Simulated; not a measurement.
**SrHg: response to strain**

SrHg is deformed so: equal xx and yy strain of -1 %. What stress and forces result, by LAPW, PAW and all-electron datasets made for the crystal?

Program: an electronic-structure code. Level of theory: DFT PBEsol, scalar-relativistic. These are calculated values, not measurements.

## (1) The system as given

It takes space group Pm-3m (No. 221, cubic). Conventional cell: a = 3.955 Å, b = 3.955 Å, c = 3.955 Å, α = 90.00°, β = 90.00°, γ = 90.00°. Sr (site symmetry m-3m) has 8 Hg at 3.43 Å as nearest neighbours. Around Hg (site symmetry m-3m) lie 8 Sr at 3.43 Å.

Structure file:

```cif
data_structure
_symmetry_space_group_name_H-M 'Pm-3m'
_symmetry_Int_Tables_number 221
_cell_length_a 3.9550
_cell_length_b 3.9550
_cell_length_c 3.9550
_cell_angle_alpha 90.000
_cell_angle_beta 90.000
_cell_angle_gamma 90.000
_cell_volume 61.86
loop_
_atom_site_label
_atom_site_type_symbol
_atom_site_symmetry_multiplicity
_atom_site_Wyckoff_symbol
_atom_site_fract_x
_atom_site_fract_y
_atom_site_fract_z
_atom_site_occupancy
Sr1 Sr 1 b 0.50000 0.50000 0.50000 1
Hg1 Hg 1 a 0.00000 0.00000 0.00000 1
```

The file gives the conventional cell by its symmetry; the runs use the cell typed in the input.

Atoms are numbered in the order of the input: Sr1, Hg2.

## (2) The deformed structure

Space group Pm-3m before, P4/mmm after.

## (3) LAPW, all electrons

Contents of input.yaml:

```yaml
crystal:
  lattice:
    - [3.91545, 0.0, 0.0]
    - [0.0, 3.91545, 0.0]
    - [0.0, 0.0, 3.955]
  atoms:
    - { symbol: Sr, position: [0.5, 0.5, 0.5] }
    - { symbol: Hg, position: [0.0, 0.0, 0.0] }
kpoints:
  mp_grid: { grid: [8, 8, 8] }
  band_path:
    path:
      - [0.0, 0.0, 0.0]
      - [0.0, 0.5, 0.0]
      - [0.5, 0.5, 0.0]
      - [0.0, 0.0, 0.0]
      - [0.0, 0.0, 0.5]
      - [0.0, 0.5, 0.5]
      - [0.5, 0.5, 0.5]
      - [0.0, 0.0, 0.5]
      - [0.0, 0.5, 0.0]
    npoints: 5
scf:
  occupations: { method: fermi_dirac, width: 0.08 }
hamiltonian:
  xc: pbesol
  pseudopotentials: { kind: all_electron, lapw: { basis_error: 0.001 } }
output:
  forces: true
  stress: true
  eigenvalues: true
```

Started as:

```sh
> dft run input.yaml --threads 1 --pin off --max-ram 3072MiB --backend cpu --events-out ev --progress --plain --runs-dir out
```

What it wrote, cut to the lines that bear on the results:

```text
LAPW: plane waves up to 6.193 Å⁻¹, error target 1.0e-3 eV per atom; small_component_spin mean_spin; Sr in spheres of 1.599 Å, 26 of its electrons in bands, Dirac shells []; Hg in spheres of 1.803 Å, 34 of its electrons in bands, Dirac shells []
[...]
Pseudopotentials: kind: all_electron
Pseudopotential: Sr, LAPW, valence charge 26, Koelling and Harmon's equation, gaussian nucleus
Pseudopotential: Hg, LAPW, valence charge 34, Koelling and Harmon's equation, gaussian nucleus
Functional definition: PBEsol
[...]
Crystal: 2 atoms, lattice volume = 60.633 Å³
Basis set: ecut = 146.10691672983415 eV, 251 PW (Γ), exchange–correlation at level 2
Bands: 36, of which v1, the nominal top of the filled ones, is band 30 counted from 1 (29 counted from 0)
Symmetry: 16 space group operations
Space group: P4/mmm (ITA 123), of the structure as read, at distance tolerance 3.9e-5 Å
k-points: 75 of 512
[...]
SCF iter   1: F=—  HF=-620152.973348 eV  |F-HF|=—  |Δ(HF+E_count)|=         —  Δρ=7.48e-3  dr2=4.05e-2  ethr=6.75e-5  ⟨swp⟩=3.1  Hψ=16980  notcnv=0
[...]
SCF iter  10: F=-620152.701210 eV  HF=-620152.701210 eV  |F-HF|=9.78e-9  |Δ(HF+E_count)|=   2.27e-7  Δρ=3.88e-6  dr2=1.01e-8  ethr=3.88e-10  ⟨swp⟩=2.1  Hψ=8371  notcnv=0
[...]
NSCF: frozen V_eff on 41 k-points
SCF converged after 10 iterations
Free energy (F): -620152.701210 eV
[...]
E sigma→0 (E₀):  -620152.685037 eV
Entropy (-TS):   -0.032346 eV (-16.173 meV/atom)
Fermi energy:    12.677057 eV
[...]
--- Forces (eV/Å), atoms counted from 1 ---
  atom   1  Sr    -0.00000000     0.00000000     0.00000000
  atom   2  Hg     0.00000000     0.00000000     0.00000000
[...]
--- Stress (GPa, compression-positive) ---
       -0.301117      -0.000000       0.000000
       -0.000000      -0.301117      -0.000000
        0.000000      -0.000000      -0.358423
  P = ⅓ Tr σ = -0.3202 GPa (-3.202 kbar)
--- Band table (eV; the first three rows and the last of 75) ---
[...]
```

Run time: 27 s. Hardware: 1 thread of Arm Neoverse V2, shared host; peak memory 0.4 GiB.

Result: pressure -0.32 GPa; no gap.

## (4) PAW on the default files

Contents of input.yaml:

```yaml
crystal:
  lattice:
    - [3.91545, 0.0, 0.0]
    - [0.0, 3.91545, 0.0]
    - [0.0, 0.0, 3.955]
  atoms:
    - { symbol: Sr, position: [0.5, 0.5, 0.5] }
    - { symbol: Hg, position: [0.0, 0.0, 0.0] }
kpoints:
  mp_grid: { grid: [8, 8, 8] }
scf:
  occupations: { method: fermi_dirac, width: 0.08 }
hamiltonian:
  xc: pbesol
  pseudopotentials: { kind: paw }
output:
  forces: true
  stress: true
  eigenvalues: true
  efg: { contact_densities: true }
```

Started as:

```sh
> dft run input.yaml --threads 1 --pin off --max-ram 3072MiB --backend cpu --events-out ev --progress --plain --runs-dir out
```

What it wrote, cut to the lines that bear on the results:

```text
Sr, Hg: output.efg is read without spin–orbit coupling, which moves field gradients at and beside such atoms by some per cent and up to a factor of two; PAW files take it under magnetization.noncollinear and magnetization.spin_orbit
[...]
Pseudopotentials: kind: paw
Pseudopotential: Sr, paw, valence charge 10, recommended cutoff 420 eV (normal)
Pseudopotential: Hg, paw, valence charge 20, recommended cutoff 420 eV (normal)
[... 1 set-up line as earlier in the session ...]
[...]
Crystal: 2 atoms, lattice volume = 60.633 Å³
Basis set: ecut = 420 eV, 1197 PW (Γ), exchange–correlation on 54×54×54 points (8 copies of the dense FFT grid, shifted against one another)
Bands: 19, of which v1, the nominal top of the filled ones, is band 15 counted from 1 (14 counted from 0)
[... 2 set-up lines as earlier in the session ...]
k-points: 75 of 512
[...]
  atom   1  Sr    -0.00000000     0.00000000     0.00000000
  atom   2  Hg    -0.00000000     0.00000000     0.00000000
[...]
--- Stress (GPa, compression-positive) ---
       -0.300036      -0.000000       0.000000
       -0.000000      -0.300036      -0.000000
        0.000000      -0.000000      -0.357315
  P = ⅓ Tr σ = -0.3191 GPa (-3.191 kbar)
--- PAW observables at the nuclei: V_zz in 10²¹ V/m², potentials from the cell's mean, atoms counted from 1 ---
  atom   1  Sr V_zz =    -0.308538   η = 0.0000   by run symmetry: allowed
            electrostatic potential = -5511.333347 V   contact ρ = 400394.853927 e/Å³
  atom   2  Hg V_zz =    -0.623798   η = 0.0000   by run symmetry: allowed
            electrostatic potential = -16790.092911 V   contact ρ = 14111943.115409 e/Å³
--- Band table (eV; the first three rows and the last of 75) ---
  k-point 0: bands = ["-104.6807", "-53.0416", "-53.0413", "-53.0413", "-24.9806", "-6.9354", "-6.9272", "-6.9272", "3.2695", "3.2755", "3.6254", "3.6254", "3.6349", "3.7435", "12.2501", "12.2520", "14.7015", "14.8775", "14.8775"]
[...]
```

Wall time 7 s (1 thread of Arm Neoverse V2, shared host); peak memory 0.41 GiB.

This run gives: pressure -0.32 GPa; no gap; Vzz Sr1 -0.31 (η = 0.00), Hg2 -0.62 (η = 0.00) (10²¹ V/m²).

## (5) All-electron PAW on datasets made for the crystal

Changes to input.yaml since step 4:

```diff
@@ -14,3 +14,3 @@
   xc: pbesol
-  pseudopotentials: { kind: paw }
+  pseudopotentials: { kind: all_electron, datasets: crystal }
 output:
```

Started as:

```sh
> dft run input.yaml --threads 1 --pin off --max-ram 3072MiB --backend cpu --events-out ev --progress --plain --runs-dir out
```

What it wrote, cut to the lines that bear on the results:

```text
[...]
band count auto-derived: 18 (N_el = 22.0; filled up to band 11; 15 by the electrons, moments and atoms)
Sr, Hg: output.efg is read without spin–orbit coupling, which moves field gradients at and beside such atoms by some per cent and up to a factor of two; PAW files take it under magnetization.noncollinear and magnetization.spin_orbit
[...]
[... 1 set-up line as earlier in the session ...]
Pseudopotential: Sr, paw, valence charge 10, recommended cutoff 260 eV (normal), Koelling and Harmon's equation, gaussian nucleus
Pseudopotential: Hg, paw, valence charge 12, recommended cutoff 260 eV (normal), Koelling and Harmon's equation, gaussian nucleus
[... 1 set-up line as earlier in the session ...]
[...]
Crystal: 2 atoms, lattice volume = 60.633 Å³
Basis set: ecut = 260 eV, 587 PW (Γ), exchange–correlation on 48×48×48 points (8 copies of the dense FFT grid, shifted against one another)
[...]
--- Forces (eV/Å), atoms counted from 1 ---
  atom   1  Sr     0.00000000    -0.00000000    -0.00000000
  atom   2  Hg    -0.00000000     0.00000000     0.00000000
[...]
--- Stress (GPa, compression-positive) ---
       -0.301823       0.000000       0.000000
        0.000000      -0.301823      -0.000000
        0.000000      -0.000000      -0.358950
  P = ⅓ Tr σ = -0.3209 GPa (-3.209 kbar)
--- PAW observables at the nuclei: V_zz in 10²¹ V/m², potentials from the cell's mean, atoms counted from 1 ---
  atom   1  Sr V_zz =    -0.309346   η = 0.0000   by run symmetry: allowed
            electrostatic potential = -5509.438941 V   contact ρ = 400461.151609 e/Å³
  atom   2  Hg V_zz =    -0.620545   η = 0.0000   by run symmetry: allowed
            electrostatic potential = -16787.047897 V   contact ρ = 14102968.917907 e/Å³
--- Band table (eV; the first three rows and the last of 75) ---
  k-point 0: bands = ["-22.9467", "-4.9017", "-4.8936", "-4.8936", "5.3028", "5.3089", "5.6591", "5.6591", "5.6686", "5.7770", "14.2837", "14.2856", "16.7340", "16.9099", "16.9099", "18.2087"]
[...]
```

Wall time 12 s (1 thread of Arm Neoverse V2, shared host); peak memory 0.52 GiB.

In short: pressure -0.32 GPa; no gap; Vzz Sr1 -0.31 (η = 0.00), Hg2 -0.62 (η = 0.00) (10²¹ V/m²).

## (6) Stress and forces compared

Stress (GPa, compression positive):

| method | xx | yy | zz | yz | xz | xy |
| --- | --- | --- | --- | --- | --- | --- |
| LAPW | -0.30 | -0.30 | -0.36 | 0.00 | 0.00 | 0.00 |
| PAW | -0.30 | -0.30 | -0.36 | 0.00 | 0.00 | 0.00 |
| crystal datasets | -0.30 | -0.30 | -0.36 | 0.00 | 0.00 | 0.00 |

| method | pressure (GPa) | Vzz Sr1 (10²¹ V/m²) | Vzz Hg2 (10²¹ V/m²) | SCF cycles, all passes |
| --- | --- | --- | --- | --- |
| LAPW | -0.32 | – | – | 10 |
| PAW | -0.32 | -0.31 | -0.62 | 8 |
| crystal datasets | -0.32 | -0.31 | -0.62 | 8 |

## (7) Outcome

```
                                 quantity                                              value
                                 pressure  LAPW -0.32, PAW -0.32, crystal datasets -0.32 GPa
largest shear or deviatoric stress (LAPW)                                           0.04 GPa
```

**Reading.** The largest part of the stress beyond the pressure is 0.04 GPa in size, in the zz component; the atoms are carried along and not relaxed. No run of the undeformed cell stands beside it, so the pressure holds what the given cell had before the change. PAW: stress within 0.01 GPa of LAPW. Crystal datasets: stress within 0.01 GPa of LAPW. Spin-orbit coupling is left out, though the cell holds Hg; in elements this heavy it can shift bands and gaps by tenths of an eV.
